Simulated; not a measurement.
# Th: stress in a strained cell

Aim: deform Th (xy engineering shear strain of +1 %) and compute stress, forces and field gradients with LAPW, PAW and all-electron datasets made for the crystal.

Program: an electronic-structure code. Level of theory: DFT PBE, scalar-relativistic. These are calculated values, not measurements.

## (1) The starting structure

The structure is cubic, space group Im-3m (No. 229). Conventional cell: a = 4.110 Å, b = 4.110 Å, c = 4.110 Å, α = 90.00°, β = 90.00°, γ = 90.00°. Th (site symmetry m-3m) is surrounded by 8 Th at 3.56 Å.

Structure file:

```
CELL_PARAMETERS angstrom
-2.05500 2.05500 2.05500
2.05500 -2.05500 2.05500
2.05500 2.05500 -2.05500
ATOMIC_POSITIONS crystal
Th 0.00000 0.00000 0.00000
```

## (2) The deformed structure

Space group Im-3m before, Fmmm after.

## (3) Full-potential LAPW

The input, input.yaml:

```yaml
crystal:
  lattice:
    - [-2.044725, 2.044725, 2.055]
    - [2.044725, -2.044725, 2.055]
    - [2.065275, 2.065275, -2.055]
  atoms:
    - { symbol: Th, position: [0.0, 0.0, 0.0] }
kpoints:
  mp_grid: { grid: [11, 11, 11] }
scf:
  occupations: { method: fermi_dirac, width: 0.03 }
hamiltonian:
  xc: pbe
  pseudopotentials: { kind: all_electron, lapw: { basis_error: 0.0005 } }
output:
  forces: true
  stress: true
  eigenvalues: true
```

The program printed (excerpt; [...] marks lines left out):

```text
LAPW: plane waves up to 6.126 Å⁻¹, error target 5.0e-4 eV per atom; small_component_spin mean_spin; Th in spheres of 1.774 Å, 28 of its electrons in bands, Dirac shells []
[...]
Pseudopotentials: kind: all_electron
Pseudopotential: Th, LAPW, valence charge 28, Koelling and Harmon's equation, gaussian nucleus
Functional definition: PBE
[...]
Crystal: 1 atoms, lattice volume = 34.712 Å³
Basis set: ecut = 143.00069719660118 eV, 141 PW (Γ), exchange–correlation at level 2
Bands: 18, of which v1, the nominal top of the filled ones, is band 14 counted from 1 (13 counted from 0)
Symmetry: 8 space group operations
Space group: Fmmm (ITA 69), of the structure as read, at distance tolerance 3.3e-5 Å
k-points: 216 of 1331
[...]
SCF iter   1: F=—  HF=-719302.631271 eV  |F-HF|=—  |Δ(HF+E_count)|=         —  Δρ=4.92e-3  dr2=9.08e-3  ethr=3.23e-5  ⟨swp⟩=3.6  Hψ=27390  notcnv=0
[...]
SCF iter   7: F=-719302.632253 eV  HF=-719302.632253 eV  |F-HF|=6.29e-9  |Δ(HF+E_count)|=   3.85e-7  Δρ=1.31e-5  dr2=5.85e-8  ethr=2.22e-9  ⟨swp⟩=2.2  Hψ=12615  notcnv=0
[...]
SCF converged after 7 iterations
Free energy (F): -719302.632253 eV
[...]
E sigma→0 (E₀):  -719302.630053 eV
Entropy (-TS):   -0.004401 eV (-4.401 meV/atom)
Fermi energy:    19.265564 eV
[...]
--- Forces (eV/Å), atoms counted from 1 ---
  atom   1  Th     0.00000000     0.00000000     0.00000000
[...]
--- Stress (GPa, compression-positive) ---
       -3.198096      -0.326616       0.000000
       -0.326616      -3.198096      -0.000000
        0.000000      -0.000000      -3.186372
  P = ⅓ Tr σ = -3.1942 GPa (-31.942 kbar)
--- Band table (eV; the first three rows and the last of 216) ---
  k-point 0: bands = ["-164.2389", "-164.2386", "-164.2383", "-64.8139", "-64.8139", "-64.8085", "-64.8082", "-64.8080", "-20.2956", "2.7490", "2.7673", "2.7850", "14.6873", "20.4208", "20.4226", "20.4248", "20.5420", "20.6069"]
[...]
```

Run time: 9.3 s. Hardware: 1 thread, shared host.

In short: pressure -3.19 GPa; no gap.

## (4) Frozen-core PAW

Edit input.yaml of step 3 so:

```diff
@@ -13,3 +13,3 @@
   xc: pbe
-  pseudopotentials: { kind: all_electron, lapw: { basis_error: 0.0005 } }
+  pseudopotentials: { kind: paw }
 output:
@@ -18 +18,2 @@
   eigenvalues: true
+  efg: { contact_densities: true }
```

The program printed (excerpt; [...] marks lines left out):

```text
Th: output.efg is read without spin–orbit coupling, which moves field gradients at and beside such atoms by some per cent and up to a factor of two; PAW files take it under magnetization.noncollinear and magnetization.spin_orbit
[...]
Pseudopotentials: kind: paw
Pseudopotential: Th, paw, valence charge 12, recommended cutoff 420 eV (normal)
Functional definition: PBE
[...]
Crystal: 1 atoms, lattice volume = 34.712 Å³
Basis set: ecut = 420 eV, 675 PW (Γ), exchange–correlation on 48×48×48 points (8 copies of the dense FFT grid, shifted against one another)
Bands: 10, of which v1, the nominal top of the filled ones, is band 6 counted from 1 (5 counted from 0)
Symmetry: 8 space group operations
Space group: Fmmm (ITA 69), of the structure as read, at distance tolerance 3.3e-5 Å
k-points: 216 of 1331
[...]
SCF converged after 6 iterations
Free energy (F): -13233.502599 eV
[...]
E sigma→0 (E₀):  -13233.500408 eV
Entropy (-TS):   -0.004382 eV (-4.382 meV/atom)
Fermi energy:    14.278318 eV
[...]
--- Forces (eV/Å), atoms counted from 1 ---
  atom   1  Th     0.00000000     0.00000000     0.00000000
[...]
--- Stress (GPa, compression-positive) ---
       -3.255846      -0.326651       0.000000
       -0.326651      -3.255846      -0.000000
        0.000000      -0.000000      -3.243900
  P = ⅓ Tr σ = -3.2519 GPa (-32.519 kbar)
--- PAW observables at the nuclei: V_zz in 10²¹ V/m², potentials from the cell's mean, atoms counted from 1 ---
  atom   1  Th V_zz =    -1.450940   η = 0.9838   by run symmetry: allowed
            electrostatic potential = -20420.351752 V   contact ρ = 31075030.278408 e/Å³
--- Band table (eV; the first three rows and the last of 216) ---
  k-point 0: bands = ["-25.2947", "-2.2428", "-2.2246", "-2.2069", "9.7018", "15.4226", "15.4244", "15.4264", "15.5589", "15.6238"]
[...]
```

Wall time 3.4 s (1 thread, shared host).

Result: pressure -3.25 GPa; no gap; Vzz Th -1.45 (η = 0.98) (10²¹ V/m²).

## (5) All-electron PAW on datasets made for the crystal

Edit input.yaml of step 4 so:

```diff
@@ -13,3 +13,3 @@
   xc: pbe
-  pseudopotentials: { kind: paw }
+  pseudopotentials: { kind: all_electron, datasets: crystal }
 output:
```

The program printed (excerpt; [...] marks lines left out):

```text
[...]
band count auto-derived: 18 (N_el = 12.0; filled up to band 6; 10 by the electrons, moments and atoms)
Th: output.efg is read without spin–orbit coupling, which moves field gradients at and beside such atoms by some per cent and up to a factor of two; PAW files take it under magnetization.noncollinear and magnetization.spin_orbit
[...]
Pseudopotentials: kind: all_electron
Pseudopotential: Th, paw, valence charge 12, recommended cutoff 280 eV (normal), Koelling and Harmon's equation, gaussian nucleus
Functional definition: PBE
[...]
Crystal: 1 atoms, lattice volume = 34.712 Å³
Basis set: ecut = 280 eV, 369 PW (Γ), exchange–correlation on 40×40×40 points (8 copies of the dense FFT grid, shifted against one another)
Bands: 18, of which v1, the nominal top of the filled ones, is band 6 counted from 1 (5 counted from 0)
Symmetry: 8 space group operations
[...]
Fermi energy:    19.265487 eV
[...]
  The terms above E_closure are by the made datasets' own strengths, without shells solved beside the bands.
--- Forces (eV/Å), atoms counted from 1 ---
  atom   1  Th     0.00000000    -0.00000000    -0.00000000
[...]
--- Stress (GPa, compression-positive) ---
       -3.198651      -0.326302       0.000000
       -0.326302      -3.198651      -0.000000
        0.000000      -0.000000      -3.186991
  P = ⅓ Tr σ = -3.1948 GPa (-31.948 kbar)
--- PAW observables at the nuclei: V_zz in 10²¹ V/m², potentials from the cell's mean, atoms counted from 1 ---
  atom   1  Th V_zz =    -1.429054   η = 0.9833   by run symmetry: allowed
            electrostatic potential = -20420.633800 V   contact ρ = 31047491.935772 e/Å³
--- Band table (eV; the first three rows and the last of 216) ---
  k-point 0: bands = ["-20.2956", "2.7490", "2.7672", "2.7850", "14.6872", "20.4205", "20.4223", "20.4245", "20.5419", "20.6068", "20.6777", "22.2102", "22.2154", "22.2215", "22.7377", "23.3768"]
[...]
```

It took 12 s on 1 thread, shared host.

In short: pressure -3.19 GPa; no gap; Vzz Th -1.43 (η = 0.98) (10²¹ V/m²).

## (6) Stress and forces compared

Stress (GPa, compression positive):

| method | xx | yy | zz | yz | xz | xy |
| --- | --- | --- | --- | --- | --- | --- |
| LAPW | -3.20 | -3.20 | -3.19 | 0.00 | 0.00 | -0.33 |
| PAW | -3.26 | -3.26 | -3.24 | 0.00 | 0.00 | -0.33 |
| crystal datasets | -3.20 | -3.20 | -3.19 | 0.00 | 0.00 | -0.33 |

| method | pressure (GPa) | Vzz Th (10²¹ V/m²) | SCF cycles, all passes | time |
| --- | --- | --- | --- | --- |
| LAPW | -3.19 | – | 7 | 9.3 s |
| PAW | -3.25 | -1.45 | 6 | 3.4 s |
| crystal datasets | -3.19 | -1.43 | 9 | 12 s |

## (7) Outcome

| quantity | value |
| --- | --- |
| pressure | LAPW -3.19, PAW -3.25, crystal datasets -3.19 GPa |
| largest shear or deviatoric stress (LAPW) | 0.33 GPa |

The largest part of the stress beyond the pressure is 0.33 GPa in size, in the xy component. No run of the undeformed cell stands beside it, so the pressure holds what the given cell had before the change. PAW: stress within 0.06 GPa of LAPW. Crystal datasets: stress within 0.01 GPa of LAPW. Spin-orbit coupling is left out, though the cell holds Th; in elements this heavy it can shift bands and gaps by tenths of an eV.
